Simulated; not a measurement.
# BW: energies, forces and stress near the listed structure, part 2 of 2

Aim: see how energy, forces, stress and gap of BW answer to further strains and shifts, swapped elements, distortions that keep the symmetry, other functionals. Nothing is relaxed unless a step says so.

DFT PBE, scalar-relativistic, plane waves, PAW. Earlier steps stand in the parts before.

## Step 6: Variant: ecutwfc 200 eV, preconditioner kerker

Contents of input.yaml:

```yaml
crystal:
  lattice:
    - [1.5343799947, -4.2535421489, 0.0]
    - [1.5343799947, 4.2535421489, 0.0]
    - [0.0, 0.0, 3.0186459242]
  atoms:
    - { symbol: B, position: [0.5871857454, 0.4128142546, 0.25] }
    - { symbol: B, position: [0.4128142546, 0.5871857454, 0.75] }
    - { symbol: W, position: [0.8229381974, 0.1770618026, 0.25] }
    - { symbol: W, position: [0.1770618026, 0.8229381974, 0.75] }
basis:
  ecutwfc: "200 eV"
kpoints:
  mp_grid: { grid: [14, 14, 14] }
hamiltonian:
  xc: pbe
scf:
  occupations: { method: gaussian, width: 0.1 }
  mixing: { preconditioner: kerker }
output:
  forces: true
  eigenvalues: true
  stress: true
```

Run with:

```bash
$ dft run input.yaml --threads 1 --pin off --max-ram 1331MiB --backend cpu --events-out ev --progress --plain --runs-dir out
```

The log of the run, shortened:

```text
Warning: basis.ecutwfc = 200 eV is below the records' recommended 420 eV, and the density's cutoff is lower with it unless basis.ecutrho_ratio is high enough to keep the records' density cutoff: compare with a run at a higher cutoff
Warning: RAYON_NUM_THREADS=1 ignored (pool sized by the plan → 1); use --threads N
[...]
Pseudopotentials: kind: paw
Pseudopotential: B, paw, valence charge 3, recommended cutoff 420 eV (normal), B.paw
Pseudopotential: W, paw, valence charge 14, recommended cutoff 420 eV (normal), W.paw
Functional definition: PBE
[...]
Crystal: 4 atoms, lattice volume = 39.403 Å³
Basis set: ecut = 200 eV, 249 PW (Γ), exchange–correlation on 48×48×30 points (8 copies of the dense FFT grid, shifted against one another)
Bands: 21, of which v1, the nominal top of the filled ones, is band 17 counted from 1 (16 counted from 0)
Symmetry: 8 space group operations
Space group: Cmcm (ITA 63), of the structure as read, at distance tolerance 3.4e-5 Å
k-points: 456 of 2744
[...]
SCF iter   1: F=—  HF=-21070.342404 eV  |F-HF|=—  |Δ(HF+E_count)|=         —  Δρ=6.52e-2  dr2=6.71e-1  ethr=1.77e-3  ⟨swp⟩=4.9  Hψ=43193  notcnv=0
[...]
SCF iter   7: F=-21070.028075 eV  HF=-21070.028075 eV  |F-HF|=2.13e-9  |Δ(HF+E_count)|=   3.57e-8  Δρ=3.04e-6  dr2=4.10e-9  ethr=2.94e-10  ⟨swp⟩=5.0  Hψ=32327  notcnv=0
[...]
SCF converged after 7 iterations
Free energy (F): -21070.028075 eV
[...]
E sigma→0 (E₀):  -21070.023956 eV
Entropy (-TS):   -0.008237 eV (-2.059 meV/atom)
Fermi energy:    23.032791 eV
[...]
--- Forces (eV/Å), atoms counted from 1 ---
  atom   1  B      0.00000000     5.72949306    -0.00000000
  atom   2  B     -0.00000000    -5.72949306     0.00000000
  atom   3  W      0.00000000   -12.06364140     0.00000000
  atom   4  W     -0.00000000    12.06364140    -0.00000000
[...]
--- Stress (GPa, compression-positive) ---
       65.632875      -0.000000       0.000000
       -0.000000      74.821930      -0.000000
        0.000000      -0.000000      64.586323
  P = ⅓ Tr σ = 68.3470 GPa (683.470 kbar)
--- Band table (eV; the first three rows and the last of 456) ---
[... band rows left out ...]
[...]
```

Run time: 4.4 s. Hardware: 1 thread of an x86-64 CPU, shared host; peak memory 0.45 GiB.

```
    run     ending  energy change  pressure (GPa)  gap (eV)  force (eV/Å)  cycles   time
 step 5  converged              0            71.3      0.00         12.51       6   13 s
variant  converged  +2.08 eV/atom            68.3      0.00         12.06       7  4.4 s
```

Changing the cutoff and mixing moves the energy by +2.08 eV/atom, and the pressure goes from 71.3 to 68.3 GPa and the largest force goes from 12.51 to 12.06 eV/Å. The lower cutoff gives the higher energy: the smaller basis describes the state less well. The log warns that the cutoff is under what these potentials recommend, so the shift is basis error. Cost: 7 SCF cycles against 6, 4.4 s against 13 s. These settings are too coarse to quote as the system's properties.

## Step 7: A distortion that keeps the symmetry

What differs from the listed cell: strain xx, yy, zz, yz, xz, xy = -2.7, -3.0, +0.2, +0.0, +0.0, +0.0 %; atoms moved by 0.15 Å root mean square, at most 0.16 Å.

Contents of input.yaml:

```yaml
crystal:
  lattice:
    - [1.5385061595, -4.115069722, 0.0]
    - [1.5385061595, 4.115069722, 0.0]
    - [0.0, 0.0, 3.1004810688]
  atoms:
    - { symbol: B, position: [0.5767460436, 0.4232539564, 0.25] }
    - { symbol: B, position: [0.4232539564, 0.5767460436, 0.75] }
    - { symbol: W, position: [0.8748325685, 0.1251674315, 0.25] }
    - { symbol: W, position: [0.1251674315, 0.8748325685, 0.75] }
basis:
  ecutwfc: 420
kpoints:
  mp_grid: { grid: [14, 14, 14] }
hamiltonian:
  xc: pbe
scf:
  occupations: { method: gaussian, width: 0.1 }
output:
  forces: true
  stress: true
  eigenvalues: true
```

Run with:

```bash
$ dft run input.yaml --threads 1 --pin off --max-ram 1331MiB --backend cpu --events-out ev --progress --plain --runs-dir out
```

The log of the run, shortened:

```text
Warning: RAYON_NUM_THREADS=1 ignored (pool sized by the plan → 1); use --threads N
[...]
[... 4 set-up lines as earlier in the session ...]
[...]
Crystal: 4 atoms, lattice volume = 39.259 Å³
Basis set: ecut = 420 eV, 771 PW (Γ), exchange–correlation on 60×60×48 points (8 copies of the dense FFT grid, shifted against one another)
Bands: 21, of which v1, the nominal top of the filled ones, is band 17 counted from 1 (16 counted from 0)
[... 2 set-up lines as earlier in the session ...]
k-points: 456 of 2744
[...]
SCF iter   1: F=—  HF=-21081.651034 eV  |F-HF|=—  |Δ(HF+E_count)|=         —  Δρ=5.64e-3  dr2=8.50e-3  ethr=1.77e-3  ⟨swp⟩=5.4  Hψ=45716  notcnv=0
[...]
SCF iter   6: F=-21081.649599 eV  HF=-21081.649599 eV  |F-HF|=1.16e-10  |Δ(HF+E_count)|=   2.20e-9  Δρ=1.62e-6  dr2=7.16e-10  ethr=8.57e-11  ⟨swp⟩=3.2  Hψ=36096  notcnv=0
[...]
SCF converged after 6 iterations
Free energy (F): -21081.649599 eV
[...]
E sigma→0 (E₀):  -21081.646625 eV
Entropy (-TS):   -0.005948 eV (-1.487 meV/atom)
Fermi energy:    22.974091 eV
[...]
--- Forces (eV/Å), atoms counted from 1 ---
  atom   1  B      0.00000000     0.38641699     0.00000000
  atom   2  B      0.00000000    -0.38641699     0.00000000
  atom   3  W      0.00000000     5.95923188     0.00000000
  atom   4  W      0.00000000    -5.95923188     0.00000000
[...]
--- Stress (GPa, compression-positive) ---
       43.003137       0.000000       0.000000
        0.000000      39.713838       0.000000
        0.000000       0.000000      39.569575
  P = ⅓ Tr σ = 40.7622 GPa (407.622 kbar)
--- Band table (eV; the first three rows and the last of 456) ---
[... band rows left out ...]
[...]
```

It took 9.8 s on 1 thread of an x86-64 CPU, shared host; peak memory 0.61 GiB.

## Step 8: One element swapped, cell strained: B → Tl, first probe

The change: Tl takes all sites of B, and lengths are scaled by 1.149 as a first guess of the size; strain xx, yy, zz, yz, xz, xy = -1.4, -1.4, -1.4, +0.0, +0.0, +0.0 %.

Contents of input.yaml:

```yaml
crystal:
  lattice:
    - [1.7915783342, -4.8062887209, 0.0]
    - [1.7915783342, 4.8062887209, 0.0]
    - [0.0, 0.0, 3.5075844917]
  atoms:
    - { symbol: Tl, position: [0.56102184, 0.43897816, 0.25] }
    - { symbol: Tl, position: [0.43897816, 0.56102184, 0.75] }
    - { symbol: W, position: [0.85538523, 0.14461477, 0.25] }
    - { symbol: W, position: [0.14461477, 0.85538523, 0.75] }
basis:
  ecutwfc: 420
kpoints:
  mp_grid: { grid: [6, 6, 6] }
hamiltonian:
  xc: pbe
scf:
  occupations: { method: gaussian, width: 0.1 }
output:
  forces: true
  stress: true
  eigenvalues: true
```

Run with:

```bash
$ dft run input.yaml --threads 1 --pin off --max-ram 1331MiB --backend cpu --events-out ev --progress --plain --runs-dir out
```

The log of the run, shortened:

```text
Warning: RAYON_NUM_THREADS=1 ignored (pool sized by the plan → 1); use --threads N
[...]
[... 1 set-up line as earlier in the session ...]
Pseudopotential: Tl, paw, valence charge 13, recommended cutoff 420 eV (normal), Tl.paw
[... 2 set-up lines as earlier in the session ...]
[...]
Crystal: 4 atoms, lattice volume = 60.407 Å³
Basis set: ecut = 420 eV, 1179 PW (Γ), exchange–correlation on 72×72×48 points (8 copies of the dense FFT grid, shifted against one another)
Bands: 33, of which v1, the nominal top of the filled ones, is band 27 counted from 1 (26 counted from 0)
[... 1 set-up line as earlier in the session ...]
Space group: Cmcm (ITA 63), of the structure as read, at distance tolerance 3.9e-5 Å
k-points: 52 of 216
[...]
SCF iter   1: F=—  HF=-43639.234176 eV  |F-HF|=—  |Δ(HF+E_count)|=         —  Δρ=8.95e-3  dr2=3.61e-2  ethr=1.77e-3  ⟨swp⟩=7.8  Hψ=8768  notcnv=0
[...]
SCF iter   6: F=-43639.229818 eV  HF=-43639.229818 eV  |F-HF|=1.32e-8  |Δ(HF+E_count)|=   1.50e-7  Δρ=8.03e-6  dr2=4.01e-8  ethr=1.85e-10  ⟨swp⟩=11.8  Hψ=9766  notcnv=0
[...]
SCF converged after 6 iterations
Free energy (F): -43639.229818 eV
[...]
E sigma→0 (E₀):  -43639.218581 eV
Entropy (-TS):   -0.022476 eV (-5.619 meV/atom)
Fermi energy:    23.943896 eV
[...]
--- Forces (eV/Å), atoms counted from 1 ---
  atom   1  Tl     0.00000000   -21.50715966     0.00000000
  atom   2  Tl    -0.00000000    21.50715966    -0.00000000
  atom   3  W      0.00000000     5.83471613     0.00000000
  atom   4  W     -0.00000000    -5.83471613    -0.00000000
[...]
--- Stress (GPa, compression-positive) ---
       83.287315      -0.000000      -0.000000
       -0.000000     107.649063      -0.000000
       -0.000000      -0.000000     194.136382
  P = ⅓ Tr σ = 128.3576 GPa (1283.576 kbar)
--- Band table (eV; the first three rows and the last of 52) ---
[...]
```

Wall time 3.1 s (1 thread of an x86-64 CPU, shared host); peak memory 0.44 GiB.

## Step 9: One element swapped, cell strained: B → Tl

Changes to input.yaml since step 8:

```diff
@@ -13,3 +13,3 @@
 kpoints:
-  mp_grid: { grid: [6, 6, 6] }
+  mp_grid: { grid: [12, 12, 12] }
 hamiltonian:
```

Run with:

```bash
$ dft run input.yaml --threads 1 --pin off --max-ram 1331MiB --backend cpu --events-out ev --progress --plain --runs-dir out
```

The log of the run, shortened:

```text
Warning: RAYON_NUM_THREADS=1 ignored (pool sized by the plan → 1); use --threads N
[...]
[... 4 set-up lines as earlier in the session ...]
[...]
Crystal: 4 atoms, lattice volume = 60.407 Å³
Basis set: ecut = 420 eV, 1179 PW (Γ), exchange–correlation on 72×72×48 points (8 copies of the dense FFT grid, shifted against one another)
Bands: 33, of which v1, the nominal top of the filled ones, is band 27 counted from 1 (26 counted from 0)
[... 2 set-up lines as earlier in the session ...]
k-points: 301 of 1728
[...]
SCF iter   1: F=—  HF=-43639.234388 eV  |F-HF|=—  |Δ(HF+E_count)|=         —  Δρ=9.59e-3  dr2=4.09e-2  ethr=1.77e-3  ⟨swp⟩=8.0  Hψ=51090  notcnv=0
[...]
SCF iter   6: F=-43639.228092 eV  HF=-43639.228092 eV  |F-HF|=1.58e-8  |Δ(HF+E_count)|=   2.41e-7  Δρ=8.95e-6  dr2=5.10e-8  ethr=1.85e-10  ⟨swp⟩=12.3  Hψ=56506  notcnv=0
[...]
SCF converged after 6 iterations
Free energy (F): -43639.228092 eV
[...]
E sigma→0 (E₀):  -43639.216988 eV
Entropy (-TS):   -0.022208 eV (-5.552 meV/atom)
Fermi energy:    23.948760 eV
[...]
--- Forces (eV/Å), atoms counted from 1 ---
  atom   1  Tl     0.00000000   -21.53872347     0.00000000
  atom   2  Tl    -0.00000000    21.53872347    -0.00000000
  atom   3  W      0.00000000     5.77903076     0.00000000
  atom   4  W     -0.00000000    -5.77903076    -0.00000000
[...]
--- Stress (GPa, compression-positive) ---
       83.379023      -0.000000      -0.000000
       -0.000000     107.437985      -0.000000
       -0.000000      -0.000000     194.209887
  P = ⅓ Tr σ = 128.3423 GPa (1283.423 kbar)
--- Band table (eV; the first three rows and the last of 301) ---
[...]
```

Wall time 15 s (1 thread of an x86-64 CPU, shared host); peak memory 0.73 GiB.

## Step 10: Results

What follows sums up all 2 parts.

```
step                                             case  energy (meV/atom)  pressure (GPa)  largest force (eV/Å)  gap on the mesh (eV)
   2             a distortion that keeps the symmetry               +0.0           -32.1                  0.64                  0.00
   3  another functional, on a distorted cell: PBEsol                n/a            66.6                  8.02                  0.00
   4                   a distortion of lower symmetry             -26.2*           -26.2                  1.32                  0.00
   5             a distortion that keeps the symmetry             +923.8            71.3                 12.51                  0.00
   7             a distortion that keeps the symmetry              +95.3            40.8                  5.96                  0.00
   9       one element swapped, cell strained: B → Tl                n/a           128.3                 21.54                  0.00
```

Energies are counted from step 2, with the smearing taken to zero; a star marks another k mesh, which can shift energies by itself, so starred rows don't rank against the others. Other atoms or functionals have another zero of energy (n/a). A gap of 0.00 means none on the mesh at this level.

Among the distorted cells of the listed formula and level the largest force, 12.51 eV/Å, comes in step 5, shared by 2 atoms. The distorted cells of the listed formula and level show no gap on the mesh. Spin-orbit coupling is left out for Tl, W. Where forces pass 15 eV/Å atoms stand far too close, the PAW spheres overlap strongly and those numbers are rough.
